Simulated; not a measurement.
**AlF₃H₂Si: single points with varied inputs**

Aim: run AlF₃H₂Si under a spread of inputs, and see what each costs and gives.

The runs use an electronic-structure code, Gaussian basis; the settings change from run to run.

## 1. The geometry

The structure was relaxed beforehand with PBE0-D4 in a triple-zeta def2 set.

SMILES `F[Si](F)(F)[AlH2]`, 7 atoms, charge 0, spin multiplicity 1.

Atoms are counted from 1 here; the program's logs count them from 0.

Bond lengths: F1–Si2 1.588 Å, Si2–F3 1.589 Å, Si2–F4 1.589 Å, Si2–Al5 2.466 Å, Al5–H6 1.581 Å, Al5–H7 1.582 Å. Angles: F1–Si2–F3 106.0°, F1–Si2–F4 106.0°, F1–Si2–Al5 114.0°, F3–Si2–F4 106.3°, F3–Si2–Al5 112.0°, F4–Si2–Al5 112.1°, Si2–Al5–H6 119.7°, Si2–Al5–H7 118.1°, H6–Al5–H7 122.2°.

As a file:

```xyz
7
AlF3H2Si
F     0.5816   -0.8486    1.9543
Si    0.4808   -0.8224    0.3702
F    -0.2488   -2.1724   -0.0435
F     1.9729   -0.9398   -0.1643
Al   -0.6713    1.1639   -0.5281
H    -1.2375    2.2578    0.4634
H    -0.8166    1.2936   -2.0977
```

## 2. wB97/def2-mTZVP

Set apart from the defaults: finite nuclei.

Contents of in.yaml:

```yaml
crystal:
  periodic: [false, false, false]
  atoms:
    - {symbol: F, position_ang: [0.581583, -0.848635, 1.954292]}
    - {symbol: Si, position_ang: [0.480824, -0.822443, 0.370206]}
    - {symbol: F, position_ang: [-0.248779, -2.172429, -0.043452]}
    - {symbol: F, position_ang: [1.972902, -0.939812, -0.164322]}
    - {symbol: Al, position_ang: [-0.671255, 1.163893, -0.528128]}
    - {symbol: H, position_ang: [-1.237482, 2.257781, 0.463441]}
    - {symbol: H, position_ang: [-0.816592, 1.293647, -2.097735]}
basis:
  gaussian: {orbitals: def2-mTZVP, nuclear_model: gaussian}
hamiltonian: {xc: {name: wB97}}
```

Command:

```bash
$ dft run in.yaml --threads 2 --pin off --events-out ev --progress --plain --max-ram 4352MiB
```

Output:

```text
Functional definition: wB97
  name "wB97"
  cite "Chai & Head-Gordon, J. Chem. Phys. 128, 084106 (2008) doi:10.1063/1.2834918"
  cite "Becke, J. Chem. Phys. 107, 8554 (1997) doi:10.1063/1.475007"
  parameter omega = 0.4/bohr
  parameter cx1 = 1.13116
  parameter cx2 = -2.74915
  parameter cx3 = 12.0900
  parameter cx4 = -5.71642
  parameter css1 = -2.55352
  parameter css2 = 11.8926
  parameter css3 = -26.9452
  parameter css4 = 17.0927
  parameter cos1 = 3.99051
  parameter cos2 = -17.0066
  parameter cos3 = 1.07292
  parameter cos4 = 8.88211
  # The coefficients of nought are those of the uniform gas.
  exchange = spin_sum(e_x_unif_sr(omega)*poly(b97_u_x, 1, cx1, cx2, cx3, cx4)) + exact_x_lr(omega)
  correlation = spin_sum(e_c_pw_same_spin*poly(b97_u_same, 1, css1, css2, css3, css4))
      + integral(e_c_pw_opposite_spin*poly(b97_u_opposite, 1, cos1, cos2, cos3, cos4))
962 factors; their error is unknown
342 factors; integrals over basis functions are off by at most 1.2e-5 eV
mean field evaluation 1: about -22660.0842 eV, gradient 5.4e1 eV
mean field evaluation 2: about -22660.0230 eV, gradient 6.1e1 eV
mean field evaluation 4: about -22664.4501 eV, gradient 5.8e-1 eV
mean field evaluation 8: about -22664.4336 eV, gradient 5.9e-2 eV
mean field -22664.43365569 eV, -832.9025743417 hartree, gradient 7.1e-5 eV, S^2 0.000000; 0 other end points of the search recorded, 0 dependent functions left out
reference -22664.43364454 eV, -832.9025739320 hartree; 28, 28 occupied and 79, 79 virtual orbitals, 962 factors
Total energy: -22664.43364454 eV, -832.9025739320 hartree
```

It took 4.1 s on 2 threads of Arm Neoverse V1, shared host.

## 3. SPW92/aug-cc-pVDZ

Options: atoms shaken by 0.08 Å, the search for lower states set to full.

Contents of in.yaml:

```yaml
crystal:
  periodic: [false, false, false]
  atoms:
    - {symbol: F, position_ang: [0.559127, -0.869363, 2.018513]}
    - {symbol: Si, position_ang: [0.429266, -0.805397, 0.453431]}
    - {symbol: F, position_ang: [-0.405590, -2.239232, -0.064118]}
    - {symbol: F, position_ang: [2.067081, -0.825498, -0.366935]}
    - {symbol: Al, position_ang: [-0.594050, 1.210503, -0.539527]}
    - {symbol: H, position_ang: [-1.340178, 2.286296, 0.583818]}
    - {symbol: H, position_ang: [-0.770300, 1.196101, -2.260993]}
basis:
  gaussian: {orbitals: aug-cc-pVDZ}
hamiltonian: {xc: {name: SPW92}}
scf: {lower_state_search: full}
```

Same command.

Output:

```text
Functional definition: SPW92
  name "SPW92"
  cite "Dirac, Proc. Camb. Phil. Soc. 26, 376 (1930) doi:10.1017/S0305004100016108"
  cite "Slater, Phys. Rev. 81, 385 (1951) doi:10.1103/PhysRev.81.385"
  cite "Perdew & Wang, Phys. Rev. B 45, 13244 (1992) doi:10.1103/PhysRevB.45.13244"
  exchange = slater_x
  correlation = pw_c
1333 factors; their error is unknown
mean field evaluation 1: about -22544.9041 eV, gradient 5.3e1 eV
mean field evaluation 2: about -22517.0381 eV, gradient 1.4e2 eV
mean field evaluation 4: about -22549.4529 eV, gradient 1.1e1 eV
mean field evaluation 8: about -22549.6433 eV, gradient 2.4e-1 eV
mean field evaluation 16: about -22549.5725 eV, gradient 6.4e-5 eV
mean field -22549.57252562 eV, -828.6815056672 hartree, gradient 6.4e-5 eV, S^2 0.000000; 0 other end points of the search recorded, 0 dependent functions left out
reference -22549.57258265 eV, -828.6815077631 hartree; 28, 28 occupied and 113, 113 virtual orbitals, 1333 factors
Total energy: -22549.57258265 eV, -828.6815077631 hartree
```

Run time: 1.6 s. Hardware: 2 threads of Arm Neoverse V1, shared host.

## 4. HSE06/cc-pVDZ

Options: D3(BJ) dispersion.

Contents of in.yaml:

```yaml
crystal:
  periodic: [false, false, false]
  atoms:
    - {symbol: F, position_ang: [0.581583, -0.848635, 1.954292]}
    - {symbol: Si, position_ang: [0.480824, -0.822443, 0.370206]}
    - {symbol: F, position_ang: [-0.248779, -2.172429, -0.043452]}
    - {symbol: F, position_ang: [1.972902, -0.939812, -0.164322]}
    - {symbol: Al, position_ang: [-0.671255, 1.163893, -0.528128]}
    - {symbol: H, position_ang: [-1.237482, 2.257781, 0.463441]}
    - {symbol: H, position_ang: [-0.816592, 1.293647, -2.097735]}
basis:
  gaussian: {orbitals: cc-pVDZ}
hamiltonian: {xc: {name: HSE06}, dispersion: d3bj}
output: {forces: true}
```

The command is unchanged.

Output:

```text
Functional definition: HSE06
  name "HSE06"
  cite "Heyd, Scuseria & Ernzerhof, J. Chem. Phys. 118, 8207 (2003) doi:10.1063/1.1564060"
  cite "Krukau, Vydrov, Izmaylov & Scuseria, J. Chem. Phys. 125, 224106 (2006) doi:10.1063/1.2404663"
  cite "Heyd & Scuseria, J. Chem. Phys. 120, 7274 (2004) doi:10.1063/1.1668634"
  cite "Ernzerhof & Perdew, J. Chem. Phys. 109, 3313 (1998) doi:10.1063/1.476928"
  cite "Perdew, Burke & Ernzerhof, Phys. Rev. Lett. 77, 3865 (1996) doi:10.1103/PhysRevLett.77.3865"
  parent pbe
  parameter a = 0.25
  parameter omega = 0.11/bohr
  # The whole range is PBE's own exchange, as in plane waves. The composition of these papers is wPBEh.
  exchange = pbe_x - a*pbe_x_sr(omega) + a*exact_x_sr(omega)
  correlation = pbe_c
838 factors; integrals over basis functions are off by at most 8.8e-4 eV
89 factors; integrals over basis functions are off by at most 7.0e-7 eV
mean field evaluation 1: about -22643.5365 eV, gradient 4.6e1 eV
mean field evaluation 2: about -22639.3676 eV, gradient 7.1e1 eV
mean field evaluation 4: about -22646.8611 eV, gradient 3.5e-1 eV
mean field evaluation 8: about -22646.9921 eV, gradient 1.7e-1 eV
mean field evaluation 16: about -22646.9922 eV, gradient 6.3e-5 eV
mean field -22646.99218824 eV, -832.2616122351 hartree, gradient 6.3e-5 eV, S^2 0.000000; 0 other end points of the search recorded, 0 dependent functions left out
the calculation of the forces begins
reference -22646.99223129 eV, -832.2616138172 hartree; 28, 28 occupied and 60, 60 virtual orbitals, 838 factors
Total energy: -22647.08085263 eV, -832.2648705915 hartree
Atom 0 at     0.581583    -0.848635     1.954292 Å, force     0.110980    -0.014743     1.885479 eV/Å
Atom 1 at     0.480824    -0.822443     0.370206 Å, force    -1.024549     1.769512    -0.776697 eV/Å
Atom 2 at    -0.248779    -2.172429    -0.043452 Å, force    -0.866753    -1.574132    -0.497217 eV/Å
Atom 3 at     1.972902    -0.939812    -0.164322 Å, force     1.747303    -0.123921    -0.639390 eV/Å
Atom 4 at    -0.671255     1.163893    -0.528128 Å, force     0.092685    -0.159298     0.078932 eV/Å
Atom 5 at    -1.237482     2.257781     0.463441 Å, force    -0.049060     0.094745     0.084113 eV/Å
Atom 6 at    -0.816592     1.293647    -2.097735 Å, force    -0.010606     0.007837    -0.135221 eV/Å
Dipole moment:    -0.237779     0.411881    -0.172332 e Å
```

Run time: 2.2 s. Hardware: 2 threads of Arm Neoverse V1, shared host.

Largest force 2.187 eV/Å, dipole 2.43 D.

## 5. PBE0-DH/aug-pcseg-2

Set apart from the defaults: charge +1, multiplicity 2, density fitting with cc-pVTZ-jkfit, the search for lower states set to off.

Changes to in.yaml since step 4:

```diff
@@ -11,4 +11,6 @@
 basis:
-  gaussian: {orbitals: cc-pVDZ}
-hamiltonian: {xc: {name: HSE06}, dispersion: d3bj}
-output: {forces: true}
+  gaussian: {orbitals: aug-pcseg-2, fitting: {mean_field: cc-pVTZ-jkfit}}
+total_charge: 1
+magnetization: {spin_polarized: true, initial_magnetization: 1}
+hamiltonian: {xc: {name: PBE0-DH}}
+scf: {lower_state_search: off}
```

The command is unchanged.

Output:

```text
Functional definition: PBE0-DH
  name "PBE0-DH"
  cite "Brémond & Adamo, J. Chem. Phys. 135, 024106 (2011) doi:10.1063/1.3604569"
  cite "Perdew, Burke & Ernzerhof, Phys. Rev. Lett. 77, 3865 (1996) doi:10.1103/PhysRevLett.77.3865"
  parameter a = 1/2
  parameter c = 1/8
  exchange = (1 - a)*pbe_x + a*exact_x
  correlation = (1 - c)*pbe_c + c*(mp2_os + mp2_ss)
these checks for a lower state are left out or cut short: stability, starts, cluster_reference, orbital_swaps, neighbouring_geometries, increment
539 factors; integrals over basis functions are off by at most 8.3e-1 eV
mean field evaluation 1: about -22623.8206 eV, gradient 6.1e1 eV
mean field evaluation 2: about -22623.8215 eV, gradient 6.1e1 eV
mean field evaluation 4: about -22635.1604 eV, gradient 1.0e1 eV
mean field evaluation 8: about -22635.8119 eV, gradient 2.8e-1 eV
mean field evaluation 16: about -22636.5929 eV, gradient 9.5e-1 eV
mean field -22636.62640984 eV, -831.8806769052 hartree, gradient 2.4e-6 eV, S^2 0.761366; 0 other end points of the search recorded, 0 dependent functions left out
13 core orbitals not correlated: weight in the atoms' cores, before any rotation towards them, 1.000 or more for the frozen orbitals, at most 0.000 for the correlated occupied ones
reference -22636.62644675 eV, -831.8806782614 hartree; 15, 14 occupied and 256, 257 virtual orbitals, 539 factors
second order -29.86429628 eV of doubles, -0.00000000 eV of singles
Total energy: -22640.35948378 eV, -832.0178648421 hartree
Checks for a lower state left out: stability, starts, cluster_reference, orbital_swaps, neighbouring_geometries, increment
```

It took 17 s on 2 threads of Arm Neoverse V1, shared host; peak memory 0.57 GiB.

⟨S²⟩ 0.761.

## 6. PBE-QIDH/6-31G*

Options: the search for lower states set to off.

Changes to in.yaml since step 5:

```diff
@@ -11,6 +11,4 @@
 basis:
-  gaussian: {orbitals: aug-pcseg-2, fitting: {mean_field: cc-pVTZ-jkfit}}
-total_charge: 1
-magnetization: {spin_polarized: true, initial_magnetization: 1}
-hamiltonian: {xc: {name: PBE0-DH}}
+  gaussian: {orbitals: "6-31G*"}
+hamiltonian: {xc: {name: PBE-QIDH}}
 scf: {lower_state_search: off}
```

Same command.

Output:

```text
Functional definition: PBE-QIDH
  name "PBE-QIDH"
  cite "Brémond, Sancho-García, Pérez-Jiménez & Adamo, J. Chem. Phys. 141, 031101 (2014) doi:10.1063/1.4890314"
  cite "Perdew, Burke & Ernzerhof, Phys. Rev. Lett. 77, 3865 (1996) doi:10.1103/PhysRevLett.77.3865"
  parameter a = 3^(-1/3)
  parameter c = 1/3
  exchange = (1 - a)*pbe_x + a*exact_x
  correlation = (1 - c)*pbe_c + c*(mp2_os + mp2_ss)
these checks for a lower state are left out or cut short: stability, starts, cluster_reference, orbital_swaps, neighbouring_geometries, increment
769 factors; integrals over basis functions are off by at most 8.4e-4 eV
mean field evaluation 1: about -22629.1349 eV, gradient 4.1e1 eV
mean field evaluation 2: about -22629.4118 eV, gradient 4.2e1 eV
mean field evaluation 4: about -22632.3106 eV, gradient 1.3e0 eV
mean field evaluation 8: about -22632.3350 eV, gradient 3.9e-2 eV
mean field evaluation 16: about -22632.3350 eV, gradient 1.6e-5 eV
mean field -22632.33503489 eV, -831.7229717845 hartree, gradient 3.5e-6 eV, S^2 0.000000; 0 other end points of the search recorded, 0 dependent functions left out
13 core orbitals not correlated: weight in the atoms' cores, before any rotation towards them, 1.000 or more for the frozen orbitals, at most 0.000 for the correlated occupied ones
reference -22632.33504966 eV, -831.7229723271 hartree; 15, 15 occupied and 59, 59 virtual orbitals, 769 factors
second order -19.73194399 eV of doubles, -0.00000000 eV of singles
Total energy: -22638.91236432 eV, -831.9646841828 hartree
Checks for a lower state left out: stability, starts, cluster_reference, orbital_swaps, neighbouring_geometries, increment
```

Run time: 1.2 s. Hardware: 2 threads of Arm Neoverse V1, shared host.

(Continued in part 2 of 2.)
